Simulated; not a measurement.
**YHg: response to strain**

YHg is deformed so: equal xx and yy strain of +1 %. What stress and forces result, by LAPW, PAW and all-electron datasets made for the crystal?

Program: an electronic-structure code. Level of theory: DFT LDA, scalar-relativistic. These are calculated values, not measurements.

## Step 1: Starting point

The structure is cubic, space group Pm-3m (No. 221). Conventional cell: a = 3.682 Å, b = 3.682 Å, c = 3.682 Å, α = 90.00°, β = 90.00°, γ = 90.00°. Around Y (site symmetry m-3m) lie 8 Hg at 3.19 Å. Hg (site symmetry m-3m) has 8 Y at 3.19 Å as nearest neighbours.

Coordinates:

```
Y Hg
1.0
     3.68200    0.00000    0.00000
     0.00000    3.68200    0.00000
     0.00000    0.00000    3.68200
Y Hg
1 1
Direct
  0.50000 0.50000 0.50000
  0.00000 0.00000 0.00000
```

Atoms are numbered in the order of the input: Y1, Hg2.

## Step 2: The deformed structure

Space group Pm-3m before, P4/mmm after.

## Step 3: LAPW, all electrons

input.yaml reads:

```yaml
crystal:
  lattice:
    - [3.71882, 0.0, 0.0]
    - [0.0, 3.71882, 0.0]
    - [0.0, 0.0, 3.682]
  atoms:
    - { symbol: "Y", position: [0.5, 0.5, 0.5] }
    - { symbol: Hg, position: [0.0, 0.0, 0.0] }
kpoints:
  mp_grid: { grid: [11, 11, 11] }
  band_path:
    path:
      - [0.0, 0.0, 0.0]
      - [0.0, 0.5, 0.0]
      - [0.5, 0.5, 0.0]
      - [0.0, 0.0, 0.0]
      - [0.0, 0.0, 0.5]
      - [0.0, 0.5, 0.5]
      - [0.5, 0.5, 0.5]
      - [0.0, 0.0, 0.5]
      - [0.0, 0.5, 0.0]
    npoints: 5
scf:
  occupations: { method: fermi_dirac, width: 0.08 }
hamiltonian:
  xc: lda
  pseudopotentials: { kind: all_electron, lapw: { basis_error: 0.00025 } }
output:
  forces: true
  stress: true
  eigenvalues: true
```

Started as:

```sh
$ dft run input.yaml --threads 1 --pin off --max-ram 3072MiB --backend cpu --events-out ev --progress --plain --runs-dir out
```

The log of the run:

```text
LAPW: plane waves up to 7.313 Å⁻¹, error target 2.5e-4 eV per atom; small_component_spin mean_spin; Y in spheres of 1.541 Å, 27 of its electrons in bands, Dirac shells []; Hg in spheres of 1.669 Å, 34 of its electrons in bands, Dirac shells []
Engine: dft
Pseudopotentials: kind: all_electron
Pseudopotential: Y, LAPW, valence charge 27, Koelling and Harmon's equation, gaussian nucleus
Pseudopotential: Hg, LAPW, valence charge 34, Koelling and Harmon's equation, gaussian nucleus
Functional definition: SPW92
  exchange = slater_x
  correlation = pw_c
Crystal: 2 atoms, lattice volume = 50.921 Å³
Basis set: ecut = 203.78541300752633 eV, 341 PW (Γ), exchange–correlation at level 2
Bands: 37, of which v1, the nominal top of the filled ones, is band 31 counted from 1 (30 counted from 0)
Symmetry: 16 space group operations
Space group: P4/mmm (ITA 123), of the structure as read, at distance tolerance 3.7e-5 Å
k-points: 126 of 1331
Non-local potential: Y, projectors of the file, none
Non-local potential: Hg, projectors of the file, none
Initial density: superposition of atomic densities (chi_scale 0.1, normalization cell, long waves kept (reshape's long-wave potential 0.00 eV rms))
Initial wavefunctions: plane waves of lowest kinetic energy (no species holds an atomic orbital)
Functional: x = slater, c = lda
iter 1 solved again at ethr=8.46e-5 eV; its pass at ethr=1.00e-1 eV (dr2=5.16e-2 eV) is discarded
SCF iter   1: F=—  HF=-625556.989568 eV  |F-HF|=—  |Δ(HF+E_count)|=         —  Δρ=1.16e-2  dr2=5.17e-2  ethr=8.46e-5  ⟨swp⟩=3.0  Hψ=29066  notcnv=0
preconditioner: auto → Kerker (q_TF=auto, 2.812 Å⁻¹)  [metal: Δε(μ)=0.013 eV  Ē_g=13.898 eV  σ=0.080 eV  W_gap=0.04  n_scr=18 (ndim 8)  ℏωp=23.8 eV  f_vac=0.000  D(μ)=2.29/eV (n_scr^D=18)]
SCF iter   2: F=—  HF=-625556.714379 eV  |F-HF|=—  |Δ(HF+E_count)|=   2.75e-1  Δρ=9.22e-3  dr2=1.02e-1  ethr=8.46e-5  ⟨swp⟩=3.0  Hψ=15731  notcnv=0
SCF iter   3: F=—  HF=-625556.627120 eV  |F-HF|=—  |Δ(HF+E_count)|=   8.73e-2  Δρ=6.31e-3  dr2=3.99e-2  ethr=8.46e-5  ⟨swp⟩=2.0  Hψ=13982  notcnv=0
SCF iter   4: F=—  HF=-625556.620014 eV  |F-HF|=—  |Δ(HF+E_count)|=         —  Δρ=3.30e-3  dr2=1.33e-2  ethr=6.54e-5  ⟨swp⟩=2.0  Hψ=13301  notcnv=0
the basis was enlarged: its passes take 453.8 KiB over the memory plan, 1 of 1 planned eigensolver slots
SCF iter   5: F=—  HF=-625556.618067 eV  |F-HF|=—  |Δ(HF+E_count)|=   1.95e-3  Δρ=1.43e-3  dr2=2.73e-3  ethr=2.18e-5  ⟨swp⟩=2.0  Hψ=13890  notcnv=0
iter 6 solved again at ethr=9.38e-8 eV; its pass at ethr=4.48e-6 eV (dr2=5.72e-5 eV) is discarded
SCF iter   6: F=—  HF=-625556.617474 eV  |F-HF|=—  |Δ(HF+E_count)|=   5.93e-4  Δρ=3.50e-4  dr2=5.72e-5  ethr=9.38e-8  ⟨swp⟩=2.0  Hψ=23566  notcnv=0
SCF iter   7: F=—  HF=-625556.617475 eV  |F-HF|=—  |Δ(HF+E_count)|=   2.01e-7  Δρ=1.84e-4  dr2=3.35e-5  ethr=9.37e-8  ⟨swp⟩=2.0  Hψ=13972  notcnv=0
SCF iter   8: F=—  HF=-625556.617466 eV  |F-HF|=—  |Δ(HF+E_count)|=   8.63e-6  Δρ=1.08e-4  dr2=1.10e-5  ethr=5.50e-8  ⟨swp⟩=2.0  Hψ=13972  notcnv=0
SCF iter   9: F=—  HF=-625556.617464 eV  |F-HF|=—  |Δ(HF+E_count)|=   1.98e-6  Δρ=2.14e-5  dr2=3.04e-7  ethr=1.81e-8  ⟨swp⟩=2.0  Hψ=13972  notcnv=0
SCF iter  10: F=-625556.617464 eV  HF=-625556.617464 eV  |F-HF|=3.39e-8  |Δ(HF+E_count)|=   1.82e-8  Δρ=9.53e-6  dr2=7.78e-8  ethr=4.98e-10  ⟨swp⟩=2.0  Hψ=13972  notcnv=0
SCF 1 converged in 10 iterations: F = -625556.617464 eV  dr2 = 7.78e-8
NSCF: frozen V_eff on 41 k-points
SCF converged after 10 iterations
Free energy (F): -625556.617464 eV
Harris-Foulkes:  -625556.617464 eV  (|F-HF|=3.39e-8)
Internal energy: -625556.572292 eV  (E = F + TS)
E sigma→0 (E₀):  -625556.594878 eV
Entropy (-TS):   -0.045172 eV (-22.586 meV/atom)
Fermi energy:    15.641148 eV
--- Per-component energies (eV) ---
  E_band       = -4432.104645
  E_kinetic    = 705088.994394
  E_xc         = -12722.823608
  E_electrostatic = -1317922.743078  (all electrons and nuclei)
  E_smearing   = -0.045172  (= −TS)
  E_closure    = 0.000000  (closes the sum)
  E_atoms      = -625549.253911  (free atoms, spherical and without spin; not in F)
  Σ components = -625556.617464   (vs F -625556.617464, Δ=0.00e0)
  Basis errors (estimates in eV, not in F): energy 5.7e-5 per atom: plane waves 4.5e-5 (2.4e-5 summed), levels above the bands 6.4e-43, relativity 3.4e-9, radial functions 1.1e-5, core shells 1.4e-7; eigenvalues (radial functions only) 6.3e-7; not estimated: angular momenta, meshes, grids; target (lapw.basis_error) 2.5e-4; muffin-tin radii Y 1.541 Å, Hg 1.669 Å
--- Forces (eV/Å), atoms counted from 1 ---
  atom   1  Y     -0.00000000     0.00000000     0.00000000
  atom   2  Hg     0.00000000    -0.00000000     0.00000000
  max |Σ_I F_I| component: 1.18e-29 eV/Å
--- Stress (GPa, compression-positive) ---
       -4.818782       0.000000       0.000000
        0.000000      -4.818782       0.000000
        0.000000       0.000000      -4.500927
  P = ⅓ Tr σ = -4.7128 GPa (-47.128 kbar)
--- Band table (eV; the first three rows and the last of 126) ---
  k-point 0: bands = ["-265.4666", "-265.4660", "-265.4660", "-130.7181", "-130.7176", "-130.7144", "-130.7144", "-130.7140", "-99.8897", "-77.9765", "-77.9657", "-77.9657", "-77.9655", "-77.9570", "-77.9570", "-77.9570", "-48.1649", "-48.1649", "-48.1640", "-27.4279", "-7.3533", "-7.3533", "-7.3421", "7.7355", "7.9665", "7.9733", "8.5106", "8.5259", "8.5259", "15.8861", "15.9133", "19.3342", "19.3735", "19.3735", "19.9254", "19.9254", "20.1292"]
  k-point 1: bands = ["-265.4666", "-265.4660", "-265.4660", "-130.7181", "-130.7176", "-130.7144", "-130.7144", "-130.7140", "-99.8897", "-77.9765", "-77.9657", "-77.9657", "-77.9655", "-77.9570", "-77.9570", "-77.9570", "-48.1649", "-48.1649", "-48.1642", "-27.4266", "-7.3634", "-7.3519", "-7.3519", "7.8509", "7.9852", "8.0104", "8.5156", "8.5160", "8.5160", "15.8570", "15.8964", "18.6814", "18.6814", "19.3137", "19.5285", "20.7267", "20.7267"]
  k-point 2: bands = ["-265.4666", "-265.4660", "-265.4660", "-130.7181", "-130.7176", "-130.7144", "-130.7144", "-130.7140", "-99.8897", "-77.9765", "-77.9657", "-77.9657", "-77.9655", "-77.9570", "-77.9570", "-77.9570", "-48.1648", "-48.1648", "-48.1647", "-27.4230", "-7.4201", "-7.3480", "-7.3480", "8.0174", "8.0501", "8.2719", "8.4898", "8.4898", "8.5292", "15.5484", "15.8502", "17.9074", "17.9074", "18.8168", "19.2590", "21.8364", "21.8364"]
  k-point 125: bands = ["-265.4666", "-265.4660", "-265.4660", "-130.7181", "-130.7176", "-130.7144", "-130.7144", "-130.7140", "-99.8897", "-77.9765", "-77.9657", "-77.9657", "-77.9655", "-77.9570", "-77.9570", "-77.9570", "-48.1667", "-48.1667", "-48.1662", "-27.3849", "-7.5368", "-7.5247", "-7.5246", "8.1919", "8.2087", "8.2148", "8.8952", "8.9109", "12.7697", "13.7883", "13.8002", "14.6893", "19.8616", "19.8934", "20.4421", "21.4387", "21.4691"]
```

It took 65 s on 1 thread of Arm Neoverse V2, shared host; peak memory 0.62 GiB.

This run gives: pressure -4.71 GPa; no gap.

(Part 1 of 2 ends here.)
